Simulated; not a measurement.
# C2H5FSn: a spread of methods and bases, part 2 of 2

Gaussian basis; the settings change from run to run. Earlier steps stand in the parts before.

## (6) B2GP-PLYP/def2-TZVP

This run has high accuracy.

Contents of in.yaml:

```yaml
crystal:
  periodic: [false, false, false]
  atoms:
    - {symbol: C, position_ang: [-1.266777, 1.077614, -0.015768]}
    - {symbol: C, position_ang: [-0.762391, -0.092499, -0.389230]}
    - {symbol: Sn, position_ang: [1.133930, -0.738938, 0.277519]}
    - {symbol: F, position_ang: [2.243534, -0.850364, -1.298100]}
    - {symbol: H, position_ang: [-2.243960, 1.414786, -0.353131]}
    - {symbol: H, position_ang: [-0.732816, 1.760508, 0.639925]}
    - {symbol: H, position_ang: [-1.336664, -0.736403, -1.050063]}
    - {symbol: H, position_ang: [1.869377, 0.440263, 1.265304]}
    - {symbol: H, position_ang: [1.184267, -2.321166, 0.906344]}
basis:
  gaussian: {orbitals: def2-TZVP}
hamiltonian: {xc: {name: B2GP-PLYP}}
accuracy: high
output: {forces: true}
```

Launch:

```
$ dft run in.yaml --threads 4 --pin off --events-out ev --progress --plain --max-ram 10444MiB
```

The log of the run, cut to the lines that bear on the results:

```text
Functional definition: B2GP-PLYP
  name "B2GP-PLYP"
  cite "Karton, Tarnopolsky, Lamère, Schatz & Martin, J. Phys. Chem. A 112, 12868 (2008) doi:10.1021/jp801805p"
  cite "Becke, Phys. Rev. A 38, 3098 (1988) doi:10.1103/PhysRevA.38.3098"
  cite "Lee, Yang & Parr, Phys. Rev. B 37, 785 (1988) doi:10.1103/PhysRevB.37.785"
[...]
3276 factors; integrals over basis functions are off by at most 1.4e-8 eV
[...]
mean field -10683.90059835 eV, -392.6261051813 hartree, gradient 4.0e-8 eV, S^2 0.000000; 0 other end points of the search recorded, 0 dependent functions left out
7 core orbitals not correlated: weight in the atoms' cores, before any rotation towards them, 1.000 or more for the frozen orbitals, at most 0.000 for the correlated occupied ones
reference -10683.90062025 eV, -392.6261059861 hartree; 17, 17 occupied and 149, 149 virtual orbitals, 3276 factors
second order -27.72193528 eV of doubles, -0.00000000 eV of singles
[...]
Total energy: -10693.88051695 eV, -392.9928604252 hartree
Atom 0 at    -1.266777     1.077614    -0.015768 Å, force    -0.157740     0.317625     0.090098 eV/Å
Atom 1 at    -0.762391    -0.092499    -0.389230 Å, force     0.074655    -0.287335    -0.111383 eV/Å
Atom 2 at     1.133930    -0.738938     0.277519 Å, force     0.042924    -0.018532     0.101636 eV/Å
Atom 3 at     2.243534    -0.850364    -1.298100 Å, force    -0.000626    -0.000185     0.008058 eV/Å
Atom 4 at    -2.243960     1.414786    -0.353131 Å, force     0.119586    -0.038537     0.041198 eV/Å
Atom 5 at    -0.732816     1.760508     0.639925 Å, force    -0.065650    -0.090001    -0.083447 eV/Å
Atom 6 at    -1.336664    -0.736403    -1.050063 Å, force     0.046667     0.089176     0.074621 eV/Å
Atom 7 at     1.869377     0.440263     1.265304 Å, force    -0.055257    -0.093398    -0.074693 eV/Å
Atom 8 at     1.184267    -2.321166     0.906344 Å, force    -0.004559     0.121186    -0.046089 eV/Å
Dipole moment:    -0.493091     0.110044     0.421448 e Å
```

It took 8 s on 4 threads of AMD EPYC 9R45, shared host; peak memory 0.96 GiB.

Largest force 0.366 eV/Å, dipole 3.16 D.

## (7) rPW86-PBE/def2-SVPD

Set apart from the defaults: charge -1, multiplicity 2, D3(BJ) with three-body dispersion.

Changes to in.yaml since step 6:

```diff
@@ -13,5 +13,6 @@
 basis:
-  gaussian: {orbitals: def2-TZVP}
-hamiltonian: {xc: {name: B2GP-PLYP}}
-accuracy: high
+  gaussian: {orbitals: def2-SVPD}
+total_charge: -1
+magnetization: {spin_polarized: true, initial_magnetization: 1}
+hamiltonian: {xc: {name: rPW86-PBE}, dispersion: d3bjatm}
 output: {forces: true}
```

Launched as before.

The log of the run, cut to the lines that bear on the results:

```text
Functional definition: rPW86-PBE
  name "rPW86-PBE"
  cite "Murray, Lee & Langreth, J. Chem. Theory Comput. 5, 2754 (2009) doi:10.1021/ct900365q"
  cite "Perdew, Burke & Ernzerhof, Phys. Rev. Lett. 77, 3865 (1996) doi:10.1103/PhysRevLett.77.3865"
  parent pbe
[...]
1196 factors; their error is unknown
[...]
mean field -10714.57869083 eV, -393.7535042855 hartree, gradient 2.2e-5 eV, S^2 0.752148; 6 other end points of the search recorded, 0 dependent functions left out
[...]
reference -10714.57882819 eV, -393.7535093334 hartree; 25, 24 occupied and 110, 111 virtual orbitals, 1196 factors
Total energy: -10714.74742968 eV, -393.7597053239 hartree
Atom 0 at    -1.266777     1.077614    -0.015768 Å, force    -1.261568     2.580780     0.514216 eV/Å
Atom 1 at    -0.762391    -0.092499    -0.389230 Å, force     1.466437    -2.366352    -0.275184 eV/Å
Atom 2 at     1.133930    -0.738938     0.277519 Å, force    -2.169077     0.099561     1.976179 eV/Å
Atom 3 at     2.243534    -0.850364    -1.298100 Å, force     2.030310    -0.257384    -2.648374 eV/Å
Atom 4 at    -2.243960     1.414786    -0.353131 Å, force    -0.456900     0.246285    -0.152340 eV/Å
Atom 5 at    -0.732816     1.760508     0.639925 Å, force     0.152078     0.331406     0.302579 eV/Å
Atom 6 at    -1.336664    -0.736403    -1.050063 Å, force    -0.216287    -0.405879    -0.245989 eV/Å
Atom 7 at     1.869377     0.440263     1.265304 Å, force     0.236305     0.308578     0.382100 eV/Å
Atom 8 at     1.184267    -2.321166     0.906344 Å, force     0.218702    -0.536994     0.146813 eV/Å
Dipole moment:    -0.026729    -0.089064     0.294635 e Å
```

It took 2.8 s on 4 threads of AMD EPYC 9R45, shared host.

Largest force 3.347 eV/Å, ⟨S²⟩ 0.752.

## (8) CCSD/def2-mTZVPP

Set apart from the defaults: correlated electrons set to all.

Changes to in.yaml since step 7:

```diff
@@ -13,6 +13,4 @@
 basis:
-  gaussian: {orbitals: def2-SVPD}
-total_charge: -1
-magnetization: {spin_polarized: true, initial_magnetization: 1}
-hamiltonian: {xc: {name: rPW86-PBE}, dispersion: d3bjatm}
-output: {forces: true}
+  gaussian: {orbitals: def2-mTZVPP}
+hamiltonian: {xc: {name: HF}}
+correlation: {method: ccsd, electrons: all}
```

Same command.

The log of the run, cut to the lines that bear on the results:

```text
Functional definition: HF
  name "HF"
  cite "Fock, Z. Phys. 61, 126 (1930) doi:10.1007/BF01340294"
  parent pbe
[...]
1230 factors; integrals over basis functions are off by at most 1.1e-3 eV
[...]
mean field -10652.84320436 eV, -391.4847670039 hartree, gradient 1.7e-6 eV, S^2 0.000000; 0 other end points of the search recorded, 0 dependent functions left out
reference -10652.84320436 eV, -391.4847670039 hartree; 24, 24 occupied and 99, 99 virtual orbitals, 1230 factors
second order -20.16810946 eV of doubles, -0.00000000 eV of singles
cycle   1  -20.35834193 eV  change   -1.9e-1 eV  update   1.1e-1
[...]
cycle   9  -21.05285134 eV  change   -8.4e-6 eV  update   2.9e-5
Total energy: -10673.89605571 eV, -392.2584450207 hartree
```

Wall time 3.1 s (4 threads of AMD EPYC 9R45, shared host); peak memory 1.1 GiB.

T1 0.010.

## (9) wPBEh/def2-SVP

Set apart from the defaults: finite nuclei.

Changes to in.yaml since step 8:

```diff
@@ -13,4 +13,4 @@
 basis:
-  gaussian: {orbitals: def2-mTZVPP}
-hamiltonian: {xc: {name: HF}}
-correlation: {method: ccsd, electrons: all}
+  gaussian: {orbitals: def2-SVP, nuclear_model: gaussian}
+hamiltonian: {xc: {name: wPBEh}}
+output: {forces: true}
```

The command is unchanged.

The log of the run, cut to the lines that bear on the results:

```text
Functional definition: wPBEh
  name "wPBEh"
  cite "Heyd, Scuseria & Ernzerhof, J. Chem. Phys. 118, 8207 (2003) doi:10.1063/1.1564060"
  cite "Krukau, Vydrov, Izmaylov & Scuseria, J. Chem. Phys. 125, 224106 (2006) doi:10.1063/1.2404663"
  cite "Heyd & Scuseria, J. Chem. Phys. 120, 7274 (2004) doi:10.1063/1.1668634"
  cite "Ernzerhof & Perdew, J. Chem. Phys. 109, 3313 (1998) doi:10.1063/1.476928"
  cite "Perdew, Burke & Ernzerhof, Phys. Rev. Lett. 77, 3865 (1996) doi:10.1103/PhysRevLett.77.3865"
  parent pbe
[...]
1016 factors; integrals over basis functions are off by at most 1.0e-3 eV
86 factors; integrals over basis functions are off by at most 3.2e-7 eV
[...]
mean field -10694.54397018 eV, -393.0172418819 hartree, gradient 4.2e-6 eV, S^2 0.000000; 0 other end points of the search recorded, 0 dependent functions left out
[...]
reference -10694.54401092 eV, -393.0172433789 hartree; 24, 24 occupied and 69, 69 virtual orbitals, 1016 factors
Total energy: -10694.54401092 eV, -393.0172433789 hartree
Atom 0 at    -1.266777     1.077614    -0.015768 Å, force    -0.075459     0.161552     0.043374 eV/Å
Atom 1 at    -0.762391    -0.092499    -0.389230 Å, force     0.145230    -0.191232     0.026694 eV/Å
Atom 2 at     1.133930    -0.738938     0.277519 Å, force    -0.085523    -0.039955     0.296085 eV/Å
Atom 3 at     2.243534    -0.850364    -1.298100 Å, force     0.307139    -0.021931    -0.405727 eV/Å
Atom 4 at    -2.243960     1.414786    -0.353131 Å, force    -0.303745     0.110800    -0.105973 eV/Å
Atom 5 at    -0.732816     1.760508     0.639925 Å, force     0.164482     0.219793     0.202687 eV/Å
Atom 6 at    -1.336664    -0.736403    -1.050063 Å, force    -0.175052    -0.208627    -0.207288 eV/Å
Atom 7 at     1.869377     0.440263     1.265304 Å, force     0.036004     0.091108     0.084552 eV/Å
Atom 8 at     1.184267    -2.321166     0.906344 Å, force    -0.013077    -0.121508     0.065597 eV/Å
Dipole moment:    -0.479743     0.110497     0.411319 e Å
```

Wall time 0.55 s (4 threads of AMD EPYC 9R45, shared host).

Largest force 0.509 eV/Å, dipole 3.08 D.

## (10) r2SCAN50/def2-mTZVP

This run has D3(BJ) dispersion, relativity set to none.

Changes to in.yaml since step 9:

```diff
@@ -13,4 +13,4 @@
 basis:
-  gaussian: {orbitals: def2-SVP, nuclear_model: gaussian}
-hamiltonian: {xc: {name: wPBEh}}
+  gaussian: {orbitals: def2-mTZVP}
+hamiltonian: {xc: {name: r2SCAN50}, dispersion: d3bj, pseudopotentials: {relativity: none}}
 output: {forces: true}
```

The command is unchanged.

The log of the run, cut to the lines that bear on the results:

```text
Warning: the engine holds no damping parameters fitted to this dispersion correction and functional, so the run takes those fitted to r2scan50 beside the three-body term, which d3bj leaves out (hamiltonian.dispersion, under Limitations)
Functional definition: r2SCAN50
  name "r2SCAN50"
  cite "Bursch, Neugebauer, Ehlert & Grimme, J. Chem. Phys. 156, 134105 (2022) doi:10.1063/5.0086040"
  cite "Furness, Kaplan, Ning, Perdew & Sun, J. Phys. Chem. Lett. 11, 8208 (2020) doi:10.1021/acs.jpclett.0c02405"
  cite "Furness, Kaplan, Ning, Perdew & Sun, J. Phys. Chem. Lett. 11, 9248 (2020) doi:10.1021/acs.jpclett.0c03077"
  parent r2scan
[...]
1109 factors; integrals over basis functions are off by at most 1.0e-3 eV
[...]
mean field -10701.97535424 eV, -393.2903402088 hartree, gradient 1.9e-5 eV, S^2 0.000000; 0 other end points of the search recorded, 0 dependent functions left out
[...]
reference -10701.97536255 eV, -393.2903405144 hartree; 24, 24 occupied and 84, 84 virtual orbitals, 1109 factors
Total energy: -10702.03734474 eV, -393.2926183177 hartree
Atom 0 at    -1.266777     1.077614    -0.015768 Å, force     0.098022    -0.274637    -0.093156 eV/Å
Atom 1 at    -0.762391    -0.092499    -0.389230 Å, force    -0.183085     0.279419     0.063888 eV/Å
Atom 2 at     1.133930    -0.738938     0.277519 Å, force     0.007448     0.019047    -0.065654 eV/Å
Atom 3 at     2.243534    -0.850364    -1.298100 Å, force    -0.117476     0.010025     0.171948 eV/Å
Atom 4 at    -2.243960     1.414786    -0.353131 Å, force     0.295696    -0.100367     0.098397 eV/Å
Atom 5 at    -0.732816     1.760508     0.639925 Å, force    -0.163037    -0.198601    -0.196036 eV/Å
Atom 6 at    -1.336664    -0.736403    -1.050063 Å, force     0.143648     0.220456     0.195062 eV/Å
Atom 7 at     1.869377     0.440263     1.265304 Å, force    -0.078069    -0.135014    -0.106703 eV/Å
Atom 8 at     1.184267    -2.321166     0.906344 Å, force    -0.003148     0.179670    -0.067745 eV/Å
Dipole moment:    -0.521505     0.117347     0.465935 e Å
```

It took 0.9 s on 4 threads of AMD EPYC 9R45, shared host.

Largest force 0.340 eV/Å, dipole 3.41 D.

## (11) All runs side by side

| level | charge | multiplicity | geometry | functions | energy (eV) | time |
| --- | --- | --- | --- | --- | --- | --- |
| B97M-V/def2-mTZVP | 0 | 1 | relaxed | 108 | -10704.179 | 1.3 s |
| HSE06/STO-3G | 1 | 2 | relaxed | 47 | -167112.059 | 2.1 s |
| PBE0/def2-SVP | 0 | 1 | shaken | 93 | -10691.843 | 0.5 s |
| wPBEh/def2-mTZVPP | 0 | 1 | relaxed | 123 | -10700.455 | 1.1 s |
| B2GP-PLYP/def2-TZVP | 0 | 1 | relaxed | 173 | -10693.881 | 8 s |
| rPW86-PBE/def2-SVPD | -1 | 2 | relaxed | 135 | -10714.747 | 2.8 s |
| CCSD/def2-mTZVPP | 0 | 1 | relaxed | 123 | -10673.896 | 3.1 s |
| wPBEh/def2-SVP | 0 | 1 | relaxed | 93 | -10694.544 | 0.55 s |
| r2SCAN50/def2-mTZVP | 0 | 1 | relaxed | 108 | -10702.037 | 0.9 s |

## (12) Results

This closing draws on all 2 parts.

| quantity | value |
| --- | --- |
| runs | 9 |
| quickest | PBE0/def2-SVP, 0.5 s |
| slowest | B2GP-PLYP/def2-TZVP, 8 s |
| spread of total energies, same state and geometry | 30.3 eV |
| dipole, same state and geometry | 3.08 to 3.41 D |

In words: Run time spans a factor of 16, from PBE0/def2-SVP to B2GP-PLYP/def2-TZVP. The jobs differ in tasks and options as well as level. The totals spread over 30 eV; they can't be compared across methods or bases. At the PBE0-D4/def2-TZVP geometry and in the same state, runs without warnings or point charges leave forces up to 0.51 eV/Å (wPBEh/def2-SVP), against 7.2 eV/Å where the atoms were moved. At that geometry and state the dipole changes by 11 % between the lowest and highest value.
